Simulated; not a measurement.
# CH₄BFOS: one molecule under many settings, part 2 of 2

Gaussian basis; the settings change from run to run. Earlier steps stand in the parts before.

## (6) wB97X-V/def2-SVPD

Set apart from the defaults: the search for lower states set to off.

Contents of in.yaml:

```yaml
crystal:
  periodic: [false, false, false]
  atoms:
    - {symbol: C, position_ang: [1.160319, -0.244121, 0.939736]}
    - {symbol: S, position_ang: [1.023711, 0.764256, -0.557192]}
    - {symbol: B, position_ang: [-0.686575, 0.459686, -1.024231]}
    - {symbol: O, position_ang: [-1.494372, -0.351923, -0.301485]}
    - {symbol: F, position_ang: [-1.151304, 1.063637, -2.121848]}
    - {symbol: H, position_ang: [2.181166, -0.129715, 1.301733]}
    - {symbol: H, position_ang: [0.464798, 0.101611, 1.701849]}
    - {symbol: H, position_ang: [0.970211, -1.292081, 0.716863]}
    - {symbol: H, position_ang: [-2.379353, -0.417751, -0.672624]}
basis:
  gaussian: {orbitals: def2-SVPD}
hamiltonian: {xc: {name: wB97X-V}}
scf: {lower_state_search: off}
```

The run is started by

```bash
$ dft run in.yaml --threads 2 --pin off --events-out ev --progress --plain --max-ram 4352MiB
```

Standard output, shortened:

```text
Functional definition: wB97X-V
  name "wB97X-V"
  cite "Mardirossian & Head-Gordon, Phys. Chem. Chem. Phys. 16, 9904 (2014) doi:10.1039/C3CP54374A"
  cite "Becke, J. Chem. Phys. 107, 8554 (1997) doi:10.1063/1.475007"
  cite "Vydrov & Van Voorhis, J. Chem. Phys. 133, 244103 (2010) doi:10.1063/1.3521275"
[...]
      + integral(e_c_pw_opposite_spin*poly(b97_u_opposite, cos0, cos1)) + vv10(b, c)
[...]
1229 factors; their error is unknown
477 factors; integrals over basis functions are off by at most 1.9e-5 eV
[...]
mean field -17370.28669618 eV, -638.3462620815 hartree, gradient 3.9e-6 eV, S^2 0.000000; 0 other end points of the search recorded, 0 dependent functions left out
reference -17370.28669353 eV, -638.3462619840 hartree; 24, 24 occupied and 121, 121 virtual orbitals, 1229 factors
Total energy: -17370.28669353 eV, -638.3462619840 hartree
Checks for a lower state left out: stability, starts, cluster_reference, orbital_swaps, neighbouring_geometries, increment
```

Run time: 5.5 s. Hardware: 2 threads of Arm Neoverse V1, shared host; peak memory 0.31 GiB.

## (7) PBE/ANO-RCC-VTZP

This run has the search for lower states set to full.

in.yaml, as its differences from that of step 6:

```diff
@@ -13,4 +13,5 @@
 basis:
-  gaussian: {orbitals: def2-SVPD}
-hamiltonian: {xc: {name: wB97X-V}}
-scf: {lower_state_search: off}
+  gaussian: {orbitals: ANO-RCC-VTZP}
+hamiltonian: {xc: {name: PBE}}
+scf: {lower_state_search: full}
+output: {forces: true}
```

The command is unchanged.

Standard output, shortened:

```text
Functional definition: PBE
  name "PBE"
  cite "Perdew, Burke & Ernzerhof, Phys. Rev. Lett. 77, 3865 (1996) doi:10.1103/PhysRevLett.77.3865"
  parent pbe
[...]
1480 factors; their error is unknown
[...]
mean field -17407.52450371 eV, -639.7147262675 hartree, gradient 1.6e-5 eV, S^2 0.000000; 0 other end points of the search recorded, 0 dependent functions left out
[...]
reference -17407.52457129 eV, -639.7147287511 hartree; 24, 24 occupied and 186, 186 virtual orbitals, 1480 factors
Total energy: -17407.52457129 eV, -639.7147287511 hartree
Relativity: scalar
Atom 0 at     1.160319    -0.244121     0.939736 Å, force     0.028422    -0.074824     0.121055 eV/Å
Atom 1 at     1.023711     0.764256    -0.557192 Å, force     0.231614     0.244011    -0.224123 eV/Å
Atom 2 at    -0.686575     0.459686    -1.024231 Å, force     0.235718     0.011898     0.106343 eV/Å
Atom 3 at    -1.494372    -0.351923    -0.301485 Å, force     0.085317    -0.321611     0.500195 eV/Å
Atom 4 at    -1.151304     1.063637    -2.121848 Å, force    -0.184379     0.309662    -0.533705 eV/Å
Atom 5 at     2.181166    -0.129715     1.301733 Å, force     0.190532     0.017215     0.073809 eV/Å
Atom 6 at     0.464798     0.101611     1.701849 Å, force    -0.129222     0.060435     0.158446 eV/Å
Atom 7 at     0.970211    -1.292081     0.716863 Å, force    -0.031354    -0.208546    -0.031637 eV/Å
Atom 8 at    -2.379353    -0.417751    -0.672624 Å, force    -0.426649    -0.038240    -0.170382 eV/Å
Dipole moment:    -0.190374    -0.257483     0.264120 e Å
```

It took 8.5 s on 2 threads of Arm Neoverse V1, shared host; peak memory 0.36 GiB.

Largest force 0.644 eV/Å, dipole 1.99 D.

## (8) wB97X/aug-cc-pVDZ

in.yaml, as its differences from that of step 7:

```diff
@@ -13,5 +13,4 @@
 basis:
-  gaussian: {orbitals: ANO-RCC-VTZP}
-hamiltonian: {xc: {name: PBE}}
-scf: {lower_state_search: full}
+  gaussian: {orbitals: aug-cc-pVDZ}
+hamiltonian: {xc: {name: wB97X}}
 output: {forces: true}
```

Same command.

Standard output, shortened:

```text
Functional definition: wB97X
  name "wB97X"
  cite "Chai & Head-Gordon, J. Chem. Phys. 128, 084106 (2008) doi:10.1063/1.2834918"
  cite "Becke, J. Chem. Phys. 107, 8554 (1997) doi:10.1063/1.475007"
[...]
  # The coefficients of nought are those of the uniform gas.
[...]
      + exact_x_lr(omega)
[...]
      + integral(e_c_pw_opposite_spin*poly(b97_u_opposite, 1, cos1, cos2, cos3, cos4))
1383 factors; their error is unknown
569 factors; integrals over basis functions are off by at most 6.9e-6 eV
[...]
mean field -17380.95853445 eV, -638.7384449041 hartree, gradient 5.6e-5 eV, S^2 0.000000; 0 other end points of the search recorded, 0 dependent functions left out
[...]
reference -17380.95847732 eV, -638.7384428048 hartree; 24, 24 occupied and 131, 131 virtual orbitals, 1383 factors
Total energy: -17380.95847732 eV, -638.7384428048 hartree
Atom 0 at     1.160319    -0.244121     0.939736 Å, force     0.002489     0.021324    -0.027805 eV/Å
Atom 1 at     1.023711     0.764256    -0.557192 Å, force     0.130256     0.153208    -0.148929 eV/Å
Atom 2 at    -0.686575     0.459686    -1.024231 Å, force     0.388911    -0.191491     0.473822 eV/Å
Atom 3 at    -1.494372    -0.351923    -0.301485 Å, force    -0.203905    -0.234445     0.225290 eV/Å
Atom 4 at    -1.151304     1.063637    -2.121848 Å, force    -0.324723     0.399795    -0.734586 eV/Å
Atom 5 at     2.181166    -0.129715     1.301733 Å, force     0.194467     0.002908     0.095963 eV/Å
Atom 6 at     0.464798     0.101611     1.701849 Å, force    -0.135865     0.067158     0.169787 eV/Å
Atom 7 at     0.970211    -1.292081     0.716863 Å, force    -0.030454    -0.223077    -0.035349 eV/Å
Atom 8 at    -2.379353    -0.417751    -0.672624 Å, force    -0.021176     0.004619    -0.018193 eV/Å
Dipole moment:    -0.224776    -0.273916     0.269329 e Å
```

It took 11 s on 2 threads of Arm Neoverse V1, shared host; peak memory 0.52 GiB.

Largest force 0.897 eV/Å, dipole 2.14 D.

## (9) wB97X/6-31++G**

This run has charge +1, multiplicity 2, restricted open-shell orbitals, the search for lower states set to full.

in.yaml, as its differences from that of step 8:

```diff
@@ -13,4 +13,7 @@
 basis:
-  gaussian: {orbitals: aug-cc-pVDZ}
+  gaussian: {orbitals: "6-31++G**"}
+total_charge: 1
+magnetization: {spin_polarized: false, initial_magnetization: 1}
 hamiltonian: {xc: {name: wB97X}}
+scf: {lower_state_search: full}
 output: {forces: true}
```

Launched as before.

Standard output, shortened:

```text
Functional definition: wB97X
  name "wB97X"
  cite "Chai & Head-Gordon, J. Chem. Phys. 128, 084106 (2008) doi:10.1063/1.2834918"
  cite "Becke, J. Chem. Phys. 107, 8554 (1997) doi:10.1063/1.475007"
[...]
  # The coefficients of nought are those of the uniform gas.
[...]
      + exact_x_lr(omega)
[...]
      + integral(e_c_pw_opposite_spin*poly(b97_u_opposite, 1, cos1, cos2, cos3, cos4))
1073 factors; integrals over basis functions are off by at most 1.2e-3 eV
301 factors; integrals over basis functions are off by at most 1.2e-5 eV
[...]
mean field -17370.33500295 eV, -638.3480373223 hartree, gradient 5.4e-5 eV, S^2 0.750000; 8 other end points of the search recorded, 0 dependent functions left out
[...]
reference -17370.33495124 eV, -638.3480354220 hartree; 24, 23 occupied and 99, 100 virtual orbitals, 1073 factors
Total energy: -17370.33495124 eV, -638.3480354220 hartree
Atom 0 at     1.160319    -0.244121     0.939736 Å, force     0.711261     0.447554    -0.280609 eV/Å
Atom 1 at     1.023711     0.764256    -0.557192 Å, force     1.798417    -0.122485     1.120294 eV/Å
Atom 2 at    -0.686575     0.459686    -1.024231 Å, force    -3.941576    -0.803197    -0.935039 eV/Å
Atom 3 at    -1.494372    -0.351923    -0.301485 Å, force     1.574391     0.705881    -0.170568 eV/Å
Atom 4 at    -1.151304     1.063637    -2.121848 Å, force     0.804244    -0.048167     0.491455 eV/Å
Atom 5 at     2.181166    -0.129715     1.301733 Å, force     0.072298     0.035962    -0.008668 eV/Å
Atom 6 at     0.464798     0.101611     1.701849 Å, force    -0.368187     0.107936     0.028835 eV/Å
Atom 7 at     0.970211    -1.292081     0.716863 Å, force    -0.253889    -0.211041    -0.196033 eV/Å
Atom 8 at    -2.379353    -0.417751    -0.672624 Å, force    -0.396959    -0.112443    -0.049665 eV/Å
Dipole moment:     0.360386    -0.212353     0.490017 e Å
```

It took 47 s on 2 threads of Arm Neoverse V1, shared host; peak memory 0.54 GiB.

Largest force 4.130 eV/Å.

## (10) wB97/def2-mTZVP

This run has atoms shaken by 0.03 Å, density fitting with def2-universal-jkfit, high accuracy, the search for lower states set to full.

Contents of in.yaml:

```yaml
crystal:
  periodic: [false, false, false]
  atoms:
    - {symbol: C, position_ang: [1.174135, -0.234113, 0.944415]}
    - {symbol: S, position_ang: [1.075489, 0.799462, -0.515896]}
    - {symbol: B, position_ang: [-0.690839, 0.481677, -1.010578]}
    - {symbol: O, position_ang: [-1.502133, -0.369426, -0.268010]}
    - {symbol: F, position_ang: [-1.152534, 1.091210, -2.071583]}
    - {symbol: H, position_ang: [2.162120, -0.166884, 1.252504]}
    - {symbol: H, position_ang: [0.432933, 0.069834, 1.697543]}
    - {symbol: H, position_ang: [0.968828, -1.280444, 0.732954]}
    - {symbol: H, position_ang: [-2.331551, -0.457308, -0.712354]}
basis:
  gaussian: {orbitals: def2-mTZVP, fitting: {mean_field: def2-universal-jkfit}}
hamiltonian: {xc: {name: wB97}}
accuracy: high
scf: {lower_state_search: full}
```

Same command.

Standard output, shortened:

```text
Functional definition: wB97
  name "wB97"
  cite "Chai & Head-Gordon, J. Chem. Phys. 128, 084106 (2008) doi:10.1063/1.2834918"
  cite "Becke, J. Chem. Phys. 107, 8554 (1997) doi:10.1063/1.475007"
[...]
  # The coefficients of nought are those of the uniform gas.
[...]
      + integral(e_c_pw_opposite_spin*poly(b97_u_opposite, 1, cos1, cos2, cos3, cos4))
504 factors; integrals over basis functions are off by at most 1.6e0 eV
504 factors; integrals over basis functions are off by at most 2.4e-4 eV
[...]
mean field -17382.83467602 eV, -638.8073918352 hartree, gradient 7.7e-8 eV, S^2 0.000000; 0 other end points of the search recorded, 0 dependent functions left out
reference -17382.83467496 eV, -638.8073917961 hartree; 24, 24 occupied and 91, 91 virtual orbitals, 504 factors
Total energy: -17382.83467496 eV, -638.8073917961 hartree
```

It took 16 s on 2 threads of Arm Neoverse V1, shared host; peak memory 0.42 GiB.

## (11) The runs in one table

| level | charge | multiplicity | geometry | functions | energy (eV) | time |
| --- | --- | --- | --- | --- | --- | --- |
| CAM-B3LYP/cc-pVTZ | 0 | 1 | shaken | 210 | -17407.652 | 6.5 s |
| PBE/cc-pVTZ-DK | 1 | 2 | scaled | 210 | -17395.408 | 34 s |
| wB97X-V/6-31G* | 0 | 1 | relaxed | 87 | -17377.188 | 7.5 s |
| BLYP/cc-pVTZ-DK | 0 | 1 | relaxed | 210 | -17417.382 | 3.6 s |
| wB97X-V/def2-SVPD | 0 | 1 | relaxed | 145 | -17370.287 | 5.5 s |
| PBE/ANO-RCC-VTZP | 0 | 1 | relaxed | 210 | -17407.525 | 8.5 s |
| wB97X/aug-cc-pVDZ | 0 | 1 | relaxed | 155 | -17380.958 | 11 s |
| wB97X/6-31++G** | 1 | 2 | relaxed | 123 | -17370.335 | 47 s |
| wB97/def2-mTZVP | 0 | 1 | shaken | 115 | -17382.835 | 16 s |

## (12) Summary of results

The summary covers parts 1 to 2.

```
                                         quantity                   value
                                             runs                       9
                                         quickest  BLYP/cc-pVTZ-DK, 3.6 s
                                          slowest   wB97X/6-31++G**, 47 s
spread of total energies, same state and geometry                 47.1 eV
                  dipole, same state and geometry          1.98 to 2.32 D
```

wB97X/6-31++G** took 13 times as long as BLYP/cc-pVTZ-DK. The jobs differ in tasks and options as well as level. Total energies at one charge and spin differ by 47 eV between levels, so only differences within one level mean anything. Some of these runs are scalar-relativistic and others not, which shifts the totals of all-electron atoms past neon by eV; core potentials, where a basis has them, take the core out of the total altogether. At the PBE0-D4/def2-TZVP geometry and in the same state, runs without warnings or point charges leave forces up to 0.90 eV/Å (wB97X/aug-cc-pVDZ), against 19.9 eV/Å where the atoms were moved. At that geometry and state the dipole changes by 17 % between the lowest and highest value.
